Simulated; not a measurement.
# YCo2Si2: relaxation and properties

The task, for YCo2Si2: relax cell and atoms and compute bands, density of states and charges.

Computed with an electronic-structure code (DFT PBE, scalar-relativistic, plane waves, PAW, unless a step's input says otherwise).

### Step 1. The starting structure

The structure is tetragonal, space group I4/mmm (No. 139). The conventional cell has a = 3.854 Å, b = 3.854 Å, c = 9.711 Å, α = 90.00°, β = 90.00°, γ = 90.00°. Y (site symmetry 4/mmm) is surrounded by 8 Si at 3.00 Å and 8 Co at 3.10 Å. Around Co (site symmetry -4m2) lie 4 Si at 2.25 Å. Si (site symmetry 4mm) is surrounded by 4 Co at 2.25 Å and 1 Si at 2.52 Å and 4 Y at 3.00 Å.

Structure file:

```
CELL_PARAMETERS angstrom
-1.92693 1.92693 4.85568
1.92693 -1.92693 4.85568
1.92693 1.92693 -4.85568
ATOMIC_POSITIONS crystal
Y 0.00000 0.00000 0.00000
Co 0.75000 0.25000 0.50000
Co 0.25000 0.75000 0.50000
Si 0.62950 0.62950 0.00000
Si 0.37050 0.37050 0.00000
```

Source of the structure: the Materials Project (structure only).

### Step 2. Quick check of gap, pressure and forces

File input.yaml:

```yaml
crystal:
  lattice:
    - [-1.9269277554, 1.9269277554, 4.8556813244]
    - [1.9269277554, -1.9269277554, 4.8556813244]
    - [1.9269277554, 1.9269277554, -4.8556813244]
  atoms:
    - { symbol: "Y", position: [0.0, 0.0, 0.0] }
    - { symbol: Co, position: [0.75, 0.25, 0.5], spin: 3.0 }
    - { symbol: Co, position: [0.25, 0.75, 0.5], spin: 3.0 }
    - { symbol: Si, position: [0.62950376, 0.62950376, 0.0] }
    - { symbol: Si, position: [0.37049624, 0.37049624, 0.0] }
basis:
  ecutwfc: 420
kpoints:
  mp_grid: { grid: [6, 6, 6] }
hamiltonian:
  xc: pbe
scf:
  occupations: { method: gaussian, width: 0.1 }
  lower_state_search: "off"
output:
  forces: true
  stress: true
  eigenvalues: true
  populations: true
magnetization:
  spin_polarized: true
```

The program printed, shortened:

```text
[...]
SCF converged after 17 iterations
Magnetization: -0.0000 μB (26.5000 up, 26.5000 down)
Absolute magnetization: 0.0000 μB (∫|ρ↑−ρ↓|, with the PAW one-centre terms)
Spin contamination: 0.0000 ħ² per cell (⟨S²⟩ above its minimum at these occupations)
Per-site moments (μB) at R_I (Å): [(9.408961930680274e-8, 1.2380364594621562), (-7.242438558417496e-7, 0.9299453730177836), (-7.242438556202384e-7, 0.9299453730177836), (-6.454012139648963e-8, 0.9299453730177837), (-6.454012148470895e-8, 0.9299453730177836)]
Free energy (F): -15376.763973 eV
[...]
E sigma→0 (E₀):  -15376.759991 eV
Entropy (-TS):   -0.007965 eV (-1.593 meV/atom)
Fermi energy:    14.030637 eV
[...]
  atom   2  Co     0.00000000     0.00000000     0.00000000
  atom   3  Co     0.00000000    -0.00000000     0.00000000
  atom   4  Si    -0.00000000    -0.00000000    -0.22992324
  atom   5  Si     0.00000000    -0.00000000     0.22992324
[...]
--- Stress (GPa, compression-positive) ---
        3.029904       0.000000       0.000000
        0.000000       3.029904      -0.000000
        0.000000      -0.000000       2.706323
  P = ⅓ Tr σ = 2.9220 GPa (29.220 kbar)
--- Band table (eV; the first three rows and the last of 60) ---
[...]
--- Löwdin populations: 5 sites ---
  site symbol       q [e]    m [muB]
     0      Y     10.7316     0.0000
     1     Co     16.5779    -0.0000
     2     Co     16.5779    -0.0000
     3     Si      4.2859    -0.0000
     4     Si      4.2859    -0.0000
  spilling = 0.010205 (of n_electrons = 53.000000)
```

Wall time 18 s (1 thread of an x86-64 CPU, shared host); peak memory 0.5 GiB.

By site:

| atom | Löwdin electrons |
| --- | --- |
| Y1 | 10.73 |
| Co2 | 16.58 |
| Co3 | 16.58 |
| Si4 | 4.29 |
| Si5 | 4.29 |

The Löwdin counts miss 0.54 of the 53 electrons, which the atomic orbitals do not span, so they are no charges.

From the probe: pressure 2.9 GPa, largest force 0.23 eV/Å, gap on this mesh none (metal). By this gap the next run takes a mesh of 14×14×14.

(Part 1 of 3 ends here.)
